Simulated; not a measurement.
**CH₅BN₂O: single points with varied inputs**

Aim: run CH₅BN₂O under a spread of inputs, and see what each costs and gives.

The runs use an electronic-structure code, Gaussian basis; the settings change from run to run.

### Step 1. The geometry

The geometry comes from an earlier relaxation with PBE0-D4 in a triple-zeta def2 set; it is a stationary point, not always the lowest conformer.

10 atoms, charge 0, spin multiplicity 1.

Atoms are counted from 1 here; the program's logs count them from 0.

Bond lengths: N1–C2 1.280 Å, N1–H6 1.017 Å, C2–N3 1.368 Å, C2–B4 1.581 Å, N3–H7 1.007 Å, N3–H8 1.003 Å, B4–O5 1.347 Å, B4–H9 1.204 Å, O5–H10 0.960 Å. Angles: C2–N1–H6 109.5°, N1–C2–N3 119.9°, N1–C2–B4 124.2°, N3–C2–B4 115.9°, C2–N3–H7 117.4°, C2–N3–H8 119.2°, H7–N3–H8 117.3°, C2–B4–O5 116.9°, C2–B4–H9 122.5°, O5–B4–H9 120.6°, B4–O5–H10 114.0°.

### Step 2. B97M-V/def2-SVP

Options: multiplicity 3.

File in.yaml:

```yaml
crystal:
  periodic: [false, false, false]
  atoms:
    - {symbol: N, position_ang: [-1.544683, -0.061184, -0.719965]}
    - {symbol: C, position_ang: [-0.479226, -0.358007, -0.074912]}
    - {symbol: N, position_ang: [-0.356283, -1.588751, 0.510535]}
    - {symbol: B, position_ang: [0.735355, 0.631553, 0.136898]}
    - {symbol: O, position_ang: [0.595159, 1.880940, -0.347446]}
    - {symbol: H, position_ang: [-1.487450, 0.900728, -1.044426]}
    - {symbol: H, position_ang: [-1.043815, -2.285566, 0.272892]}
    - {symbol: H, position_ang: [0.553241, -1.913462, 0.781659]}
    - {symbol: H, position_ang: [1.751308, 0.299646, 0.691182]}
    - {symbol: H, position_ang: [1.359495, 2.442904, -0.203618]}
basis:
  gaussian: {orbitals: def2-SVP}
magnetization: {spin_polarized: true, initial_magnetization: 2}
hamiltonian: {xc: {name: B97M-V}}
output: {forces: true}
```

Launch:

```
dft run in.yaml --threads 2 --pin off --events-out ev --progress --plain --max-ram 4352MiB
```

The program printed, shortened:

```text
Functional definition: B97M-V
  name "B97M-V"
  cite "Mardirossian & Head-Gordon, J. Chem. Phys. 142, 074111 (2015) doi:10.1063/1.4907719"
  cite "Becke, J. Chem. Phys. 107, 8554 (1997) doi:10.1063/1.475007"
  cite "Vydrov & Van Voorhis, J. Chem. Phys. 133, 244103 (2010) doi:10.1063/1.3521275"
  # Of w^i u^j: cxij and so on, Table III.
[...]
  gx(w, u) = cx00 + cx01*u + cx02*u^2 + (cx10 + cx11*u)*w
  gss(w, u) = css00 + css02*u^2 + css10*w + (css32*w^3 + css42*w^4)*u^2
  gos(w, u) = cos00 + cos01*u + cos03*u^3 + cos10*w + cos32*w^3*u^2
[...]
      + integral(e_c_pw_mod_opposite_spin*gos(b97_w_opposite, b97_u_opposite)) + vv10(b, c)
1089 factors; their error is unknown
[...]
mean field -6813.06647056 eV, -250.3755747309 hartree, gradient 4.0e-6 eV, S^2 2.006767; 3 other end points of the search recorded, 0 dependent functions left out
[...]
reference -6813.06651769 eV, -250.3755764629 hartree; 20, 18 occupied and 75, 77 virtual orbitals, 1089 factors
Total energy: -6813.06651769 eV, -250.3755764629 hartree
Atom 0 at    -1.544683    -0.061184    -0.719965 Å, force    -6.116341     0.258365    -3.280108 eV/Å
Atom 1 at    -0.479226    -0.358007    -0.074912 Å, force     8.423012     0.960841     3.986822 eV/Å
Atom 2 at    -0.356283    -1.588751     0.510535 Å, force    -1.176274    -0.097270    -0.807387 eV/Å
Atom 3 at     0.735355     0.631553     0.136898 Å, force    -0.992080    -2.293981     0.190499 eV/Å
Atom 4 at     0.595159     1.880940    -0.347446 Å, force    -0.229758     1.637370    -0.694978 eV/Å
Atom 5 at    -1.487450     0.900728    -1.044426 Å, force    -0.018982     0.208462     0.091782 eV/Å
Atom 6 at    -1.043815    -2.285566     0.272892 Å, force    -0.273567    -0.338119     0.053775 eV/Å
Atom 7 at     0.553241    -1.913462     0.781659 Å, force     0.295468     0.048429     0.248444 eV/Å
Atom 8 at     1.751308     0.299646     0.691182 Å, force     0.241405    -0.254493     0.224728 eV/Å
Atom 9 at     1.359495     2.442904    -0.203618 Å, force    -0.152882    -0.129604    -0.013578 eV/Å
Dipole moment:     0.174793    -0.381989     0.144285 e Å
```

Wall time 31 s (2 threads of Arm Neoverse V1, shared host).

Largest force 9.368 eV/Å, dipole 2.13 D, ⟨S²⟩ 2.007.

### Step 3. PBE/6-31++G**

Set apart from the defaults: multiplicity 3, atoms shaken by 0.08 Å, finite nuclei, a point charge of 1.00 e beside it, D4 dispersion.

File in.yaml:

```yaml
crystal:
  periodic: [false, false, false]
  atoms:
    - {symbol: N, position_ang: [-1.632669, -0.067232, -0.687667]}
    - {symbol: C, position_ang: [-0.503002, -0.287625, 0.000242]}
    - {symbol: N, position_ang: [-0.316168, -1.507659, 0.508193]}
    - {symbol: B, position_ang: [0.715487, 0.592738, 0.134959]}
    - {symbol: O, position_ang: [0.583510, 1.811144, -0.315493]}
    - {symbol: H, position_ang: [-1.568234, 0.962829, -0.933544]}
    - {symbol: H, position_ang: [-1.024649, -2.264987, 0.378858]}
    - {symbol: H, position_ang: [0.485015, -1.846420, 0.858965]}
    - {symbol: H, position_ang: [1.702721, 0.267564, 0.711619]}
    - {symbol: H, position_ang: [1.249768, 2.496381, -0.081588]}
basis:
  gaussian: {orbitals: "6-31++G**", nuclear_model: gaussian, point_charges: [{charge: 1.00, position_ang: [5.389, -0.808, 0.125]}]}
magnetization: {spin_polarized: true, initial_magnetization: 2}
hamiltonian: {xc: {name: PBE}, dispersion: d4}
```

Launched as before.

The program printed:

```text
Functional definition: PBE
  name "PBE"
  cite "Perdew, Burke & Ernzerhof, Phys. Rev. Lett. 77, 3865 (1996) doi:10.1103/PhysRevLett.77.3865"
  parent pbe
  parameter kappa = 0.804
  parameter beta = 0.06672455060314922
  exchange = pbe_x(kappa = kappa, mu = beta*pi^2/3)
  correlation = pbe_c(beta = beta)
1231 factors; their error is unknown
mean field evaluation 1: about -6797.4132 eV, gradient 5.7e1 eV
mean field evaluation 2: about -6731.4078 eV, gradient 1.2e2 eV
mean field evaluation 4: about -6810.0934 eV, gradient 2.0e1 eV
mean field evaluation 8: about -6811.7957 eV, gradient 4.3e-1 eV
mean field evaluation 16: about -6811.7379 eV, gradient 1.5e-3 eV
mean field evaluation 32: about -6805.0800 eV, gradient 2.4e1 eV
mean field -6811.73793086 eV, -250.3267517971 hartree, gradient 1.4e-5 eV, S^2 2.004337; 8 other end points of the search recorded, 0 dependent functions left out
reference -6811.73801020 eV, -250.3267547129 hartree; 20, 18 occupied and 105, 107 virtual orbitals, 1231 factors
Total energy: -6811.90728742 eV, -250.3329755362 hartree
```

It took 8.5 s on 2 threads of Arm Neoverse V1, shared host.

⟨S²⟩ 2.004.

### Step 4. B3LYP/6-31++G**

File in.yaml:

```yaml
crystal:
  periodic: [false, false, false]
  atoms:
    - {symbol: N, position_ang: [-1.544683, -0.061184, -0.719965]}
    - {symbol: C, position_ang: [-0.479226, -0.358007, -0.074912]}
    - {symbol: N, position_ang: [-0.356283, -1.588751, 0.510535]}
    - {symbol: B, position_ang: [0.735355, 0.631553, 0.136898]}
    - {symbol: O, position_ang: [0.595159, 1.880940, -0.347446]}
    - {symbol: H, position_ang: [-1.487450, 0.900728, -1.044426]}
    - {symbol: H, position_ang: [-1.043815, -2.285566, 0.272892]}
    - {symbol: H, position_ang: [0.553241, -1.913462, 0.781659]}
    - {symbol: H, position_ang: [1.751308, 0.299646, 0.691182]}
    - {symbol: H, position_ang: [1.359495, 2.442904, -0.203618]}
basis:
  gaussian: {orbitals: "6-31++G**"}
hamiltonian: {xc: {name: B3LYP}}
```

Launched as before.

The program printed, shortened:

```text
Functional definition: B3LYP
  name "B3LYP"
  cite "Stephens, Devlin, Chabalowski & Frisch, J. Phys. Chem. 98, 11623 (1994) doi:10.1021/j100096a001"
  cite "Becke, Phys. Rev. A 38, 3098 (1988) doi:10.1103/PhysRevA.38.3098"
  cite "Lee, Yang & Parr, Phys. Rev. B 37, 785 (1988) doi:10.1103/PhysRevB.37.785"
  cite "Vosko, Wilk & Nusair, Can. J. Phys. 58, 1200 (1980) doi:10.1139/p80-159"
[...]
1231 factors; their error is unknown
[...]
mean field -6823.53075353 eV, -250.7601300368 hartree, gradient 2.2e-5 eV, S^2 0.000000; 0 other end points of the search recorded, 0 dependent functions left out
reference -6823.53108044 eV, -250.7601420505 hartree; 19, 19 occupied and 106, 106 virtual orbitals, 1231 factors
Total energy: -6823.53108044 eV, -250.7601420505 hartree
```

Wall time 2.4 s (2 threads of Arm Neoverse V1, shared host).

### Step 5. HSE06/def2-mTZVP

Options: unrestricted orbitals, atoms shaken by 0.08 Å, the search for lower states set to light.

File in.yaml:

```yaml
crystal:
  periodic: [false, false, false]
  atoms:
    - {symbol: N, position_ang: [-1.392488, -0.127765, -0.594215]}
    - {symbol: C, position_ang: [-0.550909, -0.386751, -0.043811]}
    - {symbol: N, position_ang: [-0.442852, -1.570134, 0.540363]}
    - {symbol: B, position_ang: [0.849369, 0.566840, 0.095869]}
    - {symbol: O, position_ang: [0.679312, 2.036444, -0.106188]}
    - {symbol: H, position_ang: [-1.571975, 0.822684, -1.127529]}
    - {symbol: H, position_ang: [-1.088526, -2.499133, 0.234693]}
    - {symbol: H, position_ang: [0.716018, -2.000559, 0.752492]}
    - {symbol: H, position_ang: [1.847683, 0.245999, 0.734977]}
    - {symbol: H, position_ang: [1.479067, 2.357589, -0.204932]}
basis:
  gaussian: {orbitals: def2-mTZVP}
magnetization: {spin_polarized: true, initial_magnetization: 0}
hamiltonian: {xc: {name: HSE06}}
scf: {lower_state_search: light}
output: {forces: true}
```

The command is unchanged.

The program printed, shortened:

```text
Functional definition: HSE06
  name "HSE06"
  cite "Heyd, Scuseria & Ernzerhof, J. Chem. Phys. 118, 8207 (2003) doi:10.1063/1.1564060"
  cite "Krukau, Vydrov, Izmaylov & Scuseria, J. Chem. Phys. 125, 224106 (2006) doi:10.1063/1.2404663"
  cite "Heyd & Scuseria, J. Chem. Phys. 120, 7274 (2004) doi:10.1063/1.1668634"
  cite "Ernzerhof & Perdew, J. Chem. Phys. 109, 3313 (1998) doi:10.1063/1.476928"
  cite "Perdew, Burke & Ernzerhof, Phys. Rev. Lett. 77, 3865 (1996) doi:10.1103/PhysRevLett.77.3865"
  parent pbe
[...]
  # The whole range is PBE's own exchange, as in plane waves. The composition of these papers is wPBEh.
[...]
1006 factors; their error is unknown
120 factors; integrals over basis functions are off by at most 4.6e-7 eV
[...]
Atom 0 at    -1.392488    -0.127765    -0.594215 Å, force   -28.390469    11.463645   -19.505602 eV/Å
Atom 1 at    -0.550909    -0.386751    -0.043811 Å, force    27.261395    -4.828876    14.298272 eV/Å
Atom 2 at    -0.442852    -1.570134     0.540363 Å, force     4.067784    -9.068046     2.902493 eV/Å
Atom 3 at     0.849369     0.566840     0.095869 Å, force    -1.347032     3.049501     1.704809 eV/Å
Atom 4 at     0.679312     2.036444    -0.106188 Å, force    -6.056782    -7.048972     0.349087 eV/Å
Atom 5 at    -1.571975     0.822684    -1.127529 Å, force     0.823718    -2.510594     1.816810 eV/Å
Atom 6 at    -1.088526    -2.499133     0.234693 Å, force     2.073509     3.884437     0.774410 eV/Å
Atom 7 at     0.716018    -2.000559     0.752492 Å, force    -4.855122     1.975407    -0.910424 eV/Å
Atom 8 at     1.847683     0.245999     0.734977 Å, force    -0.123094     0.006209    -0.971532 eV/Å
Atom 9 at     1.479067     2.357589    -0.204932 Å, force     6.546094     3.077290    -0.458321 eV/Å
Dipole moment:     0.602243    -0.030495    -0.175009 e Å
```

It took 4.1 s on 2 threads of Arm Neoverse V1, shared host.

Largest force 36.303 eV/Å, dipole 3.02 D, ⟨S²⟩ 0.000.

### Step 6. r2SCAN50/cc-pVTZ-DK

Options: charge -1, multiplicity 2, restricted open-shell orbitals, density fitting with def2-universal-jkfit, D3(BJ) dispersion.

File in.yaml:

```yaml
crystal:
  periodic: [false, false, false]
  atoms:
    - {symbol: N, position_ang: [-1.544683, -0.061184, -0.719965]}
    - {symbol: C, position_ang: [-0.479226, -0.358007, -0.074912]}
    - {symbol: N, position_ang: [-0.356283, -1.588751, 0.510535]}
    - {symbol: B, position_ang: [0.735355, 0.631553, 0.136898]}
    - {symbol: O, position_ang: [0.595159, 1.880940, -0.347446]}
    - {symbol: H, position_ang: [-1.487450, 0.900728, -1.044426]}
    - {symbol: H, position_ang: [-1.043815, -2.285566, 0.272892]}
    - {symbol: H, position_ang: [0.553241, -1.913462, 0.781659]}
    - {symbol: H, position_ang: [1.751308, 0.299646, 0.691182]}
    - {symbol: H, position_ang: [1.359495, 2.442904, -0.203618]}
basis:
  gaussian: {orbitals: cc-pVTZ-DK, fitting: {mean_field: def2-universal-jkfit}}
total_charge: -1
magnetization: {spin_polarized: false, initial_magnetization: 1}
hamiltonian: {xc: {name: r2SCAN50}, dispersion: d3bj}
output: {forces: true}
```

The command is unchanged.

The program printed, shortened:

```text
Warning: the engine holds no damping parameters fitted to this dispersion correction and functional, so the run takes those fitted to r2scan50 beside the three-body term, which d3bj leaves out (hamiltonian.dispersion, under Limitations)
Functional definition: r2SCAN50
  name "r2SCAN50"
  cite "Bursch, Neugebauer, Ehlert & Grimme, J. Chem. Phys. 156, 134105 (2022) doi:10.1063/5.0086040"
  cite "Furness, Kaplan, Ning, Perdew & Sun, J. Phys. Chem. Lett. 11, 8208 (2020) doi:10.1021/acs.jpclett.0c02405"
  cite "Furness, Kaplan, Ning, Perdew & Sun, J. Phys. Chem. Lett. 11, 9248 (2020) doi:10.1021/acs.jpclett.0c03077"
  parent r2scan
[...]
471 factors; integrals over basis functions are off by at most 9.4e-1 eV
[...]
mean field -6822.66026745 eV, -250.7281402635 hartree, gradient 4.8e-5 eV, S^2 0.750000; 0 other end points of the search recorded, 0 dependent functions left out
[...]
reference -6822.66027525 eV, -250.7281405503 hartree; 20, 19 occupied and 200, 201 virtual orbitals, 471 factors
Total energy: -6822.72032087 eV, -250.7303471860 hartree
Relativity: scalar
Atom 0 at    -1.544683    -0.061184    -0.719965 Å, force    -1.347683    -0.084771    -0.529311 eV/Å
Atom 1 at    -0.479226    -0.358007    -0.074912 Å, force     2.400009     1.949672     0.278936 eV/Å
Atom 2 at    -0.356283    -1.588751     0.510535 Å, force    -0.560806    -1.374580     0.496646 eV/Å
Atom 3 at     0.735355     0.631553     0.136898 Å, force    -0.523416    -3.249057     0.829962 eV/Å
Atom 4 at     0.595159     1.880940    -0.347446 Å, force     0.429422     3.527958    -1.042853 eV/Å
Atom 5 at    -1.487450     0.900728    -1.044426 Å, force     0.212202    -0.555347     0.285104 eV/Å
Atom 6 at    -1.043815    -2.285566     0.272892 Å, force     0.439414     0.336779    -0.060657 eV/Å
Atom 7 at     0.553241    -1.913462     0.781659 Å, force    -0.466062     0.303356    -0.321345 eV/Å
Atom 8 at     1.751308     0.299646     0.691182 Å, force     0.190485    -0.104250     0.158305 eV/Å
Atom 9 at     1.359495     2.442904    -0.203618 Å, force    -0.773566    -0.749759    -0.094787 eV/Å
Dipole moment:     0.381115    -0.086209     0.105869 e Å
```

Run time: 12 s. Hardware: 2 threads of Arm Neoverse V1, shared host; peak memory 0.52 GiB.

Largest force 3.704 eV/Å.

(Continued in part 2 of 2.)
